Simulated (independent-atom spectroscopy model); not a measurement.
# K2HgAuBr6: spectra and optical constants from atomic data

What would one expect for K2HgAuBr6? Wanted: its X-ray refractive index and its fluorescence spectrum.

Program: independent-atom spectroscopy model, version 2. Model: independent atoms, textbook formulas over atomic cross sections; no chemical shifts or fine structure; level and line energies, yields and scattering factors come from tables. All values are calculated, but those marked as tabulated.

**1. Composition and density**

- formula: K2HgAuBr6
- density: 4.887 g/cm³ (from a DFT-relaxed cell)
- molar mass: 955.18 g/mol
- atoms per volume: 30.8 per nm³

| element | atoms (%) | mass (%) |
| --- | --- | --- |
| K | 20.0 | 8.2 |
| Hg | 10.0 | 21.0 |
| Au | 10.0 | 20.6 |
| Br | 60.0 | 50.2 |

**2. X-ray refractive index**

Model: refractive index n = 1 - delta + i beta from Henke atomic scattering factors, independent atoms (rough under about 100 eV); 1/e length of the intensity, critical angle sqrt(2 delta) where beta is under 0.3 delta.

Input values:

```json
{
  "elements": ["K", "Hg", "Au", "Br"],
  "counts": [2, 1, 1, 6],
  "density": 4.887,
  "photon_energy": [91.84, 124.0, 783.0, 929.7, 1486.7, 16300.0, 17479.3, 19900.0]
}
```

Units: density in g/cm³, photon_energy in eV.

The script writes no log. Its result record:

```text
{
  "status": "converged",
  "delta": [0.019107, 0.0098862, 0.00099173, 0.00072791, 0.0002519, 3.1794e-06, 2.7917e-06, 2.1754e-06],
  "beta": [0.011721, 0.0089564, 0.00038095, 0.00023381, 5.1883e-05, 3.0331e-07, 2.3613e-07, 1.4749e-07],
  "attenuation_length [um]": [0.091658, 0.088838, 0.33077, 0.4539, 1.2791, 19.957, 23.904, 33.615],
  "critical_angle [deg]": ["-", "-", "-", "-", 1.286, 0.14448, 0.13539, 0.11951],
  "electron_density [1/A^3]": 1.2536
}
```

The same by photon energy:

| energy (eV) | λ (nm) | δ | β | β/δ | 1/e length (μm) |
| --- | --- | --- | --- | --- | --- |
| 91.840 | 13.50 | 0.0191 | 0.0117 | 0.61 | 0.0917 |
| 124.00 | 9.999 | 0.00989 | 0.00896 | 0.91 | 0.0888 |
| 783.00 | 1.583 | 9.92e-04 | 3.81e-04 | 0.38 | 0.331 |
| 929.70 | 1.334 | 7.28e-04 | 2.34e-04 | 0.32 | 0.454 |
| 1486.7 | 0.8340 | 2.52e-04 | 5.19e-05 | 0.21 | 1.28 |
| 16300 | 0.07606 | 3.18e-06 | 3.03e-07 | 0.095 | 20.0 |
| 17479 | 0.07093 | 2.79e-06 | 2.36e-07 | 0.085 | 23.9 |
| 19900 | 0.06230 | 2.18e-06 | 1.47e-07 | 0.068 | 33.6 |

**3. Fluorescence lines**

Model: primary fluorescence of a thick sample under monochromatic X-rays (Sherman equation, cascade cross sections of xraylib); no secondary enhancement or detector response; lines over 1 keV and 0.3 percent, close pairs merged; depth is the 1/e depth of the way in and out.

Input values:

```json
{
  "elements": ["K", "Hg", "Au", "Br"],
  "counts": [2, 1, 1, 6],
  "density": 4.887,
  "photon_energy": 22.163,
  "incidence_angle": 60,
  "take_off_angle": 40
}
```

Units: density in g/cm³, photon_energy in keV, incidence_angle in degrees, take_off_angle in degrees.

The script writes no log. Its result record:

```text
{
  "status": "converged",
  "line_element": ["Au", "Hg", "Au", "Au", "Hg", "Hg", "Au", "Au", "Hg", "Au", "Au", "Hg", "Br", "Hg", "Hg", "Br", "Au", "Br", "Hg"],
  "line_name": ["Ll", "Ll", "La2", "La1", "La2", "La1", "Lb4", "Lb1", "Lb4", "Lb2+15", "Lb3", "Lb1", "Ka1+2", "Lb2+15", "Lb3", "Kb1+3", "Lg1", "Kb2", "Lg1"],
  "line_energy [keV]": [8.4938, 8.7223, 9.6276, 9.713, 9.899, 9.989, 11.205, 11.443, 11.561, 11.583, 11.61, 11.824, 11.908, 11.923, 11.992, 13.29, 13.382, 13.469, 13.83],
  "line_intensity [% of strongest]": [0.42791, 0.4964, 1.1079, 9.9306, 1.2641, 11.32, 0.87601, 8.2888, 0.97865, 2.8016, 1.0701, 9.538, 100.0, 2.5299, 0.92787, 12.138, 1.4052, 0.93756, 0.97607],
  "line_depth [um]": [8.3053, 8.764, 10.619, 10.796, 11.182, 11.369, 13.906, 14.395, 14.636, 14.682, 14.736, 15.17, 15.34, 12.121, 12.25, 12.205, 12.359, 12.505, 7.7807]
}
```

Spectrum (XRF); heights are relative areas.

```
    Au Lℓ 8.494     0.428 
    Hg Lℓ 8.722     0.496 
   Au Lα2 9.628      1.11 
   Au Lα1 9.713      9.93 ###
   Hg Lα2 9.899      1.26 
   Hg Lα1 9.989      11.3 ####
   Au Lβ4 11.21     0.876 
   Au Lβ1 11.44      8.29 ###
   Hg Lβ4 11.56     0.979 
Au Lβ2+15 11.58      2.80 #
   Au Lβ3 11.61      1.07 
   Hg Lβ1 11.82      9.54 ###
 Br Kα1+2 11.91       100 ################################
Hg Lβ2+15 11.92      2.53 #
   Hg Lβ3 11.99     0.928 
 Br Kβ1+3 13.29      12.1 ####
   Au Lγ1 13.38      1.41 
   Br Kβ2 13.47     0.938 
   Hg Lγ1 13.83     0.976
```
(% of the strongest)

**4. Results**

| quantity | value |
| --- | --- |
| δ, β at 19900 eV | 2.18e-06, 1.47e-07 |
| 1/e length at 19900 eV | 33.6 μm |
| critical angle there | 0.120° |
| strongest fluorescence line | Br Kα1+2, 11.91 keV |
| depth of that line | 15.3 μm |

In words: From 91.84 to 19900 eV the 1/e length grows by a factor of 370. The strongest feature of the fluorescence is Br Kα1+2 at 11.91 keV. With 60 % of the atoms, Br carries 68 % of the listed signal. K shows nothing within the model's range and threshold. Hg Lβ1 and Br Kα1+2 lie only 84 eV apart and may overlap, as may others. These are estimates from free-atom data; close to edges a real sample differs.
